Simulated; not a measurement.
# AsH₂ (doublet): PBE, BLYP, r2SCAN, B97M-V, PBE0, B3LYP, wB97M-V, B2PLYP over vertical spin and charge gaps, def2-QZVPP

Aim: run AsH₂ (doublet) with these functionals over vertical spin and charge gaps, and hold them against the top wave-function level at the same points.

Method: def2-QZVPP, all electrons in the functionals, frozen cores in the correlation of double hybrids and RPA; program: unnamed code, Gaussian basis.

The runs, in order: PBE, BLYP, r2SCAN, B97M-V, PBE0, B3LYP, wB97M-V, B2PLYP, at charge 0, doublet; charge 0, quartet; charge 1, singlet; charge 1, triplet.

8 further runs of the same task are left out: 2 that didn't finish, 6 set aside as unsound or not needed.

## (1) What is computed

The geometry is a PBE0/def2-TZVP stationary point (not a proven minimum). No spin-orbit coupling is included. The filled d shell of As may be among the frozen orbitals whatever the setting's name suggests; the logs give the count.

3 atoms, charge 0, spin multiplicity 2.

Atoms are counted from 1 here; the program's logs count them from 0.

Bond lengths: As1–H2 1.526 Å, As1–H3 1.526 Å. Angles: H2–As1–H3 90.7°.

No dispersion term is added; B97M-V, wB97M-V hold VV10 nonlocal correlation. B3LYP takes the VWN-RPA correlation.

The geometry shown and the zero of energy belong to the point charge 0, doublet. The yardstick, RCCSD(T), and other wave-function levels (R restricted, U unrestricted, valence and pair active spaces) come from earlier runs.

## (2) PBE, charge 0, doublet

Input file in.yaml:

```yaml
crystal:
  periodic: [false, false, false]
  atoms:
    - {symbol: As, position_ang: [0.000000, -0.028104, 0.000000]}
    - {symbol: H, position_ang: [0.000000, 1.044500, -1.085896]}
    - {symbol: H, position_ang: [0.000000, 1.044492, 1.085904]}
basis:
  gaussian: {orbitals: "def2-QZVPP.json"}
magnetization: {spin_polarized: true, initial_magnetization: 1}
hamiltonian: {xc: {name: PBE}}
output: {orbitals: {seedname: orbitals}}
```

Launch:

```console
> dft run in.yaml --threads 1 --pin off --events-out ev --progress --plain --max-ram 2393MiB
```

Standard output:

```text
Functional definition: PBE
  name "PBE"
  cite "Perdew, Burke & Ernzerhof, Phys. Rev. Lett. 77, 3865 (1996) doi:10.1103/PhysRevLett.77.3865"
  parent pbe
  parameter kappa = 0.804
  parameter beta = 0.06672455060314922
  exchange = pbe_x(kappa = kappa, mu = beta*pi^2/3)
  correlation = pbe_c(beta = beta)
619 factors; their error is unknown
mean field evaluation 1: about -60864.2984 eV, gradient 1.3e1 eV
mean field evaluation 2: about -60864.5564 eV, gradient 1.2e1 eV
mean field evaluation 4: about -60864.9501 eV, gradient 5.9e-1 eV
mean field evaluation 8: about -60864.9482 eV, gradient 1.0e-2 eV
mean field -60864.94817691 eV, -2236.7455897578 hartree, gradient 1.6e-5 eV, S^2 0.753542; 0 other end points of the search recorded, 0 dependent functions left out
reference -60864.94820978 eV, -2236.7455909656 hartree; 18, 17 occupied and 131, 132 virtual orbitals, 619 factors
Total energy: -60864.94820978 eV, -2236.7455909656 hartree
```

Run time: 5.5 s. Hardware: 1 thread of AMD EPYC, shared host.

From the report: ⟨S²⟩ of the determinant 0.754 (pure doublet: 0.75).

## (3) PBE, charge 0, quartet

Edit in.yaml of step 2 so:

```diff
@@ -8,3 +8,3 @@
   gaussian: {orbitals: "def2-QZVPP.json"}
-magnetization: {spin_polarized: true, initial_magnetization: 1}
+magnetization: {spin_polarized: true, initial_magnetization: 3}
 hamiltonian: {xc: {name: PBE}}
```

Launched as before.

Standard output (excerpt; [...] marks lines left out):

```text
Functional definition: PBE
  name "PBE"
  cite "Perdew, Burke & Ernzerhof, Phys. Rev. Lett. 77, 3865 (1996) doi:10.1103/PhysRevLett.77.3865"
  parent pbe
[...]
619 factors; their error is unknown
[...]
mean field -60858.96624829 eV, -2236.5257579356 hartree, gradient 1.5e-6 eV, S^2 3.752786; 7 other end points of the search recorded, 0 dependent functions left out
reference -60858.96628416 eV, -2236.5257592540 hartree; 19, 16 occupied and 130, 133 virtual orbitals, 619 factors
Total energy: -60858.96628416 eV, -2236.5257592540 hartree
```

It took 24 s on 1 thread of AMD EPYC, shared host.

From the report: ⟨S²⟩ of the determinant 3.753 (pure quartet: 3.75).

From charge 0, doublet: +577.2 kJ/mol.

## (4) PBE, charge 1, singlet

Edit in.yaml of step 3 so:

```diff
@@ -8,3 +8,3 @@
   gaussian: {orbitals: "def2-QZVPP.json"}
-magnetization: {spin_polarized: true, initial_magnetization: 3}
+total_charge: 1
 hamiltonian: {xc: {name: PBE}}
```

Launched as before.

Standard output (excerpt; [...] marks lines left out):

```text
Functional definition: PBE
  name "PBE"
  cite "Perdew, Burke & Ernzerhof, Phys. Rev. Lett. 77, 3865 (1996) doi:10.1103/PhysRevLett.77.3865"
  parent pbe
[...]
619 factors; their error is unknown
[...]
mean field -60855.47729392 eV, -2236.3975412274 hartree, gradient 9.0e-6 eV, S^2 0.000000; 0 other end points of the search recorded, 0 dependent functions left out
reference -60855.47732868 eV, -2236.3975425049 hartree; 17, 17 occupied and 132, 132 virtual orbitals, 619 factors
Total energy: -60855.47732868 eV, -2236.3975425049 hartree
```

Run time: 3 s. Hardware: 1 thread of AMD EPYC, shared host.

From charge 0, doublet: +913.8 kJ/mol.

## (5) PBE, charge 1, triplet

Edit in.yaml of step 4 so:

```diff
@@ -9,2 +9,3 @@
 total_charge: 1
+magnetization: {spin_polarized: true, initial_magnetization: 2}
 hamiltonian: {xc: {name: PBE}}
```

The command is unchanged.

Standard output (excerpt; [...] marks lines left out):

```text
Functional definition: PBE
  name "PBE"
  cite "Perdew, Burke & Ernzerhof, Phys. Rev. Lett. 77, 3865 (1996) doi:10.1103/PhysRevLett.77.3865"
  parent pbe
[...]
619 factors; their error is unknown
[...]
mean field -60854.06775395 eV, -2236.3457415891 hartree, gradient 6.5e-6 eV, S^2 2.002033; 3 other end points of the search recorded, 0 dependent functions left out
reference -60854.06779111 eV, -2236.3457429545 hartree; 18, 16 occupied and 131, 133 virtual orbitals, 619 factors
Total energy: -60854.06779111 eV, -2236.3457429545 hartree
```

Run time: 12 s. Hardware: 1 thread of AMD EPYC, shared host.

From the report: ⟨S²⟩ of the determinant 2.002 (pure triplet: 2.00).

From charge 0, doublet: +1049.8 kJ/mol.

## (6) BLYP, charge 0, doublet

Edit in.yaml of step 5 so:

```diff
@@ -8,5 +8,3 @@
   gaussian: {orbitals: "def2-QZVPP.json"}
-total_charge: 1
-magnetization: {spin_polarized: true, initial_magnetization: 2}
-hamiltonian: {xc: {name: PBE}}
-output: {orbitals: {seedname: orbitals}}
+magnetization: {spin_polarized: true, initial_magnetization: 1}
+hamiltonian: {xc: {name: BLYP}}
```

Launched as before.

Standard output (excerpt; [...] marks lines left out):

```text
Functional definition: BLYP
  name "BLYP"
  cite "Becke, Phys. Rev. A 38, 3098 (1988) doi:10.1103/PhysRevA.38.3098"
  cite "Lee, Yang & Parr, Phys. Rev. B 37, 785 (1988) doi:10.1103/PhysRevB.37.785"
[...]
619 factors; their error is unknown
[...]
mean field -60875.54016298 eV, -2237.1348380663 hartree, gradient 1.9e-5 eV, S^2 0.752402; 0 other end points of the search recorded, 0 dependent functions left out
reference -60875.54042134 eV, -2237.1348475610 hartree; 18, 17 occupied and 131, 132 virtual orbitals, 619 factors
Total energy: -60875.54042134 eV, -2237.1348475610 hartree
```

It took 6 s on 1 thread of AMD EPYC, shared host.

From the report: ⟨S²⟩ of the determinant 0.752 (pure doublet: 0.75).

## (7) BLYP, charge 0, quartet

Edit in.yaml of step 6 so:

```diff
@@ -8,3 +8,3 @@
   gaussian: {orbitals: "def2-QZVPP.json"}
-magnetization: {spin_polarized: true, initial_magnetization: 1}
+magnetization: {spin_polarized: true, initial_magnetization: 3}
 hamiltonian: {xc: {name: BLYP}}
```

Launched as before.

Standard output (excerpt; [...] marks lines left out):

```text
Functional definition: BLYP
  name "BLYP"
  cite "Becke, Phys. Rev. A 38, 3098 (1988) doi:10.1103/PhysRevA.38.3098"
  cite "Lee, Yang & Parr, Phys. Rev. B 37, 785 (1988) doi:10.1103/PhysRevB.37.785"
[...]
619 factors; their error is unknown
[...]
mean field -60869.38764482 eV, -2236.9087371944 hartree, gradient 7.1e-6 eV, S^2 3.752377; 7 other end points of the search recorded, 0 dependent functions left out
reference -60869.38790844 eV, -2236.9087468824 hartree; 19, 16 occupied and 130, 133 virtual orbitals, 619 factors
Total energy: -60869.38790844 eV, -2236.9087468824 hartree
```

It took 22 s on 1 thread of AMD EPYC, shared host; peak memory 0.25 GiB.

From the report: ⟨S²⟩ of the determinant 3.752 (pure quartet: 3.75).

From charge 0, doublet: +593.6 kJ/mol.

## (8) BLYP, charge 1, singlet

Edit in.yaml of step 7 so:

```diff
@@ -8,3 +8,3 @@
   gaussian: {orbitals: "def2-QZVPP.json"}
-magnetization: {spin_polarized: true, initial_magnetization: 3}
+total_charge: 1
 hamiltonian: {xc: {name: BLYP}}
```

The command is unchanged.

Standard output (excerpt; [...] marks lines left out):

```text
Functional definition: BLYP
  name "BLYP"
  cite "Becke, Phys. Rev. A 38, 3098 (1988) doi:10.1103/PhysRevA.38.3098"
  cite "Lee, Yang & Parr, Phys. Rev. B 37, 785 (1988) doi:10.1103/PhysRevB.37.785"
[...]
619 factors; their error is unknown
[...]
mean field -60866.24362084 eV, -2236.7931964443 hartree, gradient 8.6e-6 eV, S^2 0.000000; 0 other end points of the search recorded, 0 dependent functions left out
reference -60866.24387845 eV, -2236.7932059113 hartree; 17, 17 occupied and 132, 132 virtual orbitals, 619 factors
Total energy: -60866.24387845 eV, -2236.7932059113 hartree
```

It took 3.2 s on 1 thread of AMD EPYC, shared host.

From charge 0, doublet: +897.0 kJ/mol.

## (9) BLYP, charge 1, triplet

Edit in.yaml of step 8 so:

```diff
@@ -9,2 +9,3 @@
 total_charge: 1
+magnetization: {spin_polarized: true, initial_magnetization: 2}
 hamiltonian: {xc: {name: BLYP}}
```

The command is unchanged.

Standard output (excerpt; [...] marks lines left out):

```text
Functional definition: BLYP
  name "BLYP"
  cite "Becke, Phys. Rev. A 38, 3098 (1988) doi:10.1103/PhysRevA.38.3098"
  cite "Lee, Yang & Parr, Phys. Rev. B 37, 785 (1988) doi:10.1103/PhysRevB.37.785"
[...]
619 factors; their error is unknown
[...]
mean field -60864.65664804 eV, -2236.7348762694 hartree, gradient 7.4e-6 eV, S^2 2.001550; 3 other end points of the search recorded, 0 dependent functions left out
reference -60864.65689712 eV, -2236.7348854231 hartree; 18, 16 occupied and 131, 133 virtual orbitals, 619 factors
Total energy: -60864.65689712 eV, -2236.7348854231 hartree
```

Wall time 11 s (1 thread of AMD EPYC, shared host).

From the report: ⟨S²⟩ of the determinant 2.002 (pure triplet: 2.00).

From charge 0, doublet: +1050.1 kJ/mol.

## (10) r2SCAN, charge 0, doublet

Edit in.yaml of step 9 so:

```diff
@@ -8,4 +8,3 @@
   gaussian: {orbitals: "def2-QZVPP.json"}
-total_charge: 1
-magnetization: {spin_polarized: true, initial_magnetization: 2}
-hamiltonian: {xc: {name: BLYP}}
+magnetization: {spin_polarized: true, initial_magnetization: 1}
+hamiltonian: {xc: {name: r2SCAN}}
```

Launched as before.

Standard output (excerpt; [...] marks lines left out):

```text
Functional definition: r2SCAN
  name "r2SCAN"
  cite "Furness, Kaplan, Ning, Perdew & Sun, J. Phys. Chem. Lett. 11, 8208 (2020) doi:10.1021/acs.jpclett.0c02405"
  cite "Furness, Kaplan, Ning, Perdew & Sun, J. Phys. Chem. Lett. 11, 9248 (2020) doi:10.1021/acs.jpclett.0c03077"
  parent r2scan
[...]
619 factors; their error is unknown
[...]
mean field -60873.90660120 eV, -2237.0748057784 hartree, gradient 2.8e-5 eV, S^2 0.756846; 0 other end points of the search recorded, 0 dependent functions left out
reference -60873.90661441 eV, -2237.0748062637 hartree; 18, 17 occupied and 131, 132 virtual orbitals, 619 factors
Total energy: -60873.90661441 eV, -2237.0748062637 hartree
```

It took 14 s on 1 thread of AMD EPYC, shared host.

From the report: ⟨S²⟩ of the determinant 0.757 (pure doublet: 0.75).

## (11) r2SCAN, charge 0, quartet

Edit in.yaml of step 10 so:

```diff
@@ -8,3 +8,3 @@
   gaussian: {orbitals: "def2-QZVPP.json"}
-magnetization: {spin_polarized: true, initial_magnetization: 1}
+magnetization: {spin_polarized: true, initial_magnetization: 3}
 hamiltonian: {xc: {name: r2SCAN}}
```

Launched as before.

Standard output (excerpt; [...] marks lines left out):

```text
Functional definition: r2SCAN
  name "r2SCAN"
  cite "Furness, Kaplan, Ning, Perdew & Sun, J. Phys. Chem. Lett. 11, 8208 (2020) doi:10.1021/acs.jpclett.0c02405"
  cite "Furness, Kaplan, Ning, Perdew & Sun, J. Phys. Chem. Lett. 11, 9248 (2020) doi:10.1021/acs.jpclett.0c03077"
  parent r2scan
[...]
619 factors; their error is unknown
[...]
mean field -60867.93870134 eV, -2236.8554895034 hartree, gradient 1.0e-5 eV, S^2 3.756290; 4 other end points of the search recorded, 0 dependent functions left out
reference -60867.93871491 eV, -2236.8554900021 hartree; 19, 16 occupied and 130, 133 virtual orbitals, 619 factors
Total energy: -60867.93871491 eV, -2236.8554900021 hartree
```

Wall time 34 s (1 thread of AMD EPYC, shared host); peak memory 0.26 GiB.

From the report: ⟨S²⟩ of the determinant 3.756 (pure quartet: 3.75).

From charge 0, doublet: +575.8 kJ/mol.

## (12) r2SCAN, charge 1, singlet

Edit in.yaml of step 11 so:

```diff
@@ -8,3 +8,3 @@
   gaussian: {orbitals: "def2-QZVPP.json"}
-magnetization: {spin_polarized: true, initial_magnetization: 3}
+total_charge: 1
 hamiltonian: {xc: {name: r2SCAN}}
```

The command is unchanged.

Standard output (excerpt; [...] marks lines left out):

```text
Functional definition: r2SCAN
  name "r2SCAN"
  cite "Furness, Kaplan, Ning, Perdew & Sun, J. Phys. Chem. Lett. 11, 8208 (2020) doi:10.1021/acs.jpclett.0c02405"
  cite "Furness, Kaplan, Ning, Perdew & Sun, J. Phys. Chem. Lett. 11, 9248 (2020) doi:10.1021/acs.jpclett.0c03077"
  parent r2scan
[...]
619 factors; their error is unknown
[...]
mean field -60864.20428946 eV, -2236.7182523982 hartree, gradient 1.5e-5 eV, S^2 0.000000; 0 other end points of the search recorded, 0 dependent functions left out
reference -60864.20430009 eV, -2236.7182527889 hartree; 17, 17 occupied and 132, 132 virtual orbitals, 619 factors
Total energy: -60864.20430009 eV, -2236.7182527889 hartree
```

Run time: 6 s. Hardware: 1 thread of AMD EPYC, shared host.

From charge 0, doublet: +936.1 kJ/mol.

## (13) r2SCAN, charge 1, triplet

Edit in.yaml of step 12 so:

```diff
@@ -9,2 +9,3 @@
 total_charge: 1
+magnetization: {spin_polarized: true, initial_magnetization: 2}
 hamiltonian: {xc: {name: r2SCAN}}
```

Launched as before.

Standard output (excerpt; [...] marks lines left out):

```text
Functional definition: r2SCAN
  name "r2SCAN"
  cite "Furness, Kaplan, Ning, Perdew & Sun, J. Phys. Chem. Lett. 11, 8208 (2020) doi:10.1021/acs.jpclett.0c02405"
  cite "Furness, Kaplan, Ning, Perdew & Sun, J. Phys. Chem. Lett. 11, 9248 (2020) doi:10.1021/acs.jpclett.0c03077"
  parent r2scan
[...]
619 factors; their error is unknown
[...]
mean field -60863.00905054 eV, -2236.6743281781 hartree, gradient 8.8e-5 eV, S^2 2.004166; 0 other end points of the search recorded, 0 dependent functions left out
reference -60863.00906428 eV, -2236.6743286829 hartree; 18, 16 occupied and 131, 133 virtual orbitals, 619 factors
Total energy: -60863.00906428 eV, -2236.6743286829 hartree
```

Run time: 11 s. Hardware: 1 thread of AMD EPYC, shared host.

From the report: ⟨S²⟩ of the determinant 2.004 (pure triplet: 2.00).

From charge 0, doublet: +1051.5 kJ/mol.

(Part 1 of 3 ends here.)
